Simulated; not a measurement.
# LiTi19: the cost of one run

Computed with an electronic-structure code (DFT PBEsol, scalar-relativistic, plane waves, PAW, unless a step's input says otherwise).

## Step 1: Starting point

It takes space group P3m1 (No. 156, trigonal). The conventional cell has a = 5.900 Å, b = 5.900 Å, c = 27.372 Å, α = 90.00°, β = 90.00°, γ = 120.00°. Ti (site symmetry m) has 9 Ti at 2.90 to 2.95 Å as nearest neighbours. Ti (site symmetry 3m) has 9 Ti at 2.90 to 2.95 Å as nearest neighbours. Around Ti (site symmetry 3m) lie 12 Ti at 2.90 to 2.95 Å. Ti (site symmetry m) has 12 Ti at 2.90 to 2.95 Å as nearest neighbours. Around Ti (site symmetry m) lie 11 Ti at 2.90 to 2.95 Å and 1 Li at 2.90 Å. Only part of the 10 independent sites is listed.

Structure file:

```xyz
20
Lattice="5.9000 0.0000 0.0000 -2.9500 5.1095 0.0000 0.0000 0.0000 27.3720" Properties=species:S:1:pos:R:3 pbc="T T T"
Ti    1.4750    0.8516    9.0000
Ti    0.0000    3.4064    9.0000
Ti    4.4250    0.8516    9.0000
Ti    2.9500    3.4064    9.0000
Ti    0.0000    1.7032   11.3430
Ti   -1.4750    4.2580   11.3430
Ti    2.9500    1.7032   11.3430
Ti    1.4750    4.2580   11.3430
Ti    1.4750    0.8516   13.6860
Ti    0.0000    3.4064   13.6860
Ti    4.4250    0.8516   13.6860
Ti    2.9500    3.4064   13.6860
Ti    0.0000    1.7032   16.0290
Ti   -1.4750    4.2580   16.0290
Ti    2.9500    1.7032   16.0290
Ti    1.4750    4.2580   16.0290
Ti    1.4750    0.8516   18.3720
Ti    0.0000    3.4064   18.3720
Ti    4.4250    0.8516   18.3720
Li    2.9500    3.4064   18.3720
```

Slab cut from the bulk at the bulk's listed lattice constants, lower half held.

## Step 2: Relaxing the atoms

File input.yaml:

```yaml
crystal:
  lattice:
    - [5.89999572, 0.0, 0.0]
    - [-2.94999786, 5.10954618, 0.0]
    - [0.0, 0.0, 27.371999809]
  atoms:
    - { symbol: Ti, position: [0.333333335, 0.166666665, 0.3288031588] }
    - { symbol: Ti, position: [0.333333335, 0.666666665, 0.3288031588] }
    - { symbol: Ti, position: [0.833333335, 0.166666665, 0.3288031588] }
    - { symbol: Ti, position: [0.833333335, 0.666666665, 0.3288031588] }
    - { symbol: Ti, position: [0.166666665, 0.333333335, 0.4144015794] }
    - { symbol: Ti, position: [0.166666665, 0.833333335, 0.4144015794] }
    - { symbol: Ti, position: [0.666666665, 0.333333335, 0.4144015794] }
    - { symbol: Ti, position: [0.666666665, 0.833333335, 0.4144015794] }
    - { symbol: Ti, position: [0.333333335, 0.166666665, 0.5] }
    - { symbol: Ti, position: [0.333333335, 0.666666665, 0.5] }
    - { symbol: Ti, position: [0.833333335, 0.166666665, 0.5] }
    - { symbol: Ti, position: [0.833333335, 0.666666665, 0.5] }
    - { symbol: Ti, position: [0.166666665, 0.333333335, 0.5855984206] }
    - { symbol: Ti, position: [0.166666665, 0.833333335, 0.5855984206] }
    - { symbol: Ti, position: [0.666666665, 0.333333335, 0.5855984206] }
    - { symbol: Ti, position: [0.666666665, 0.833333335, 0.5855984206] }
    - { symbol: Ti, position: [0.333333335, 0.166666665, 0.6711968412] }
    - { symbol: Ti, position: [0.333333335, 0.666666665, 0.6711968412] }
    - { symbol: Ti, position: [0.833333335, 0.166666665, 0.6711968412] }
    - { symbol: Li, position: [0.833333335, 0.666666665, 0.6711968412] }
basis:
  ecutwfc: 420.0
  fft_grid_basis: typed
kpoints:
  mp_grid: { grid: [6, 6, 1] }
hamiltonian:
  xc: pbesol
  pseudopotentials: { kind: paw }
scf:
  occupations: { method: gaussian, width: 0.1 }
output:
  forces: true
  eigenvalues: true
efield:
  axis: 3
  dipole_correction: true
  ramp_width: 0.04
relax:
  adjacent_minimum: "off"
  f_tol: 0.04
  max_steps: 40
  constraints: [{ sites: [0, 1, 2, 3, 4, 5, 6, 7] }]
```

Started as:

```sh
dft run input.yaml --threads 4 --pin off --max-ram 8847MiB --backend cpu --events-out ev --progress --plain --runs-dir out
```

**Question.** How long does this run take on 4 threads of Arm Neoverse V2, shared host, and how much memory does it need?

About 2.3 min, with a peak of 2.5 GiB.
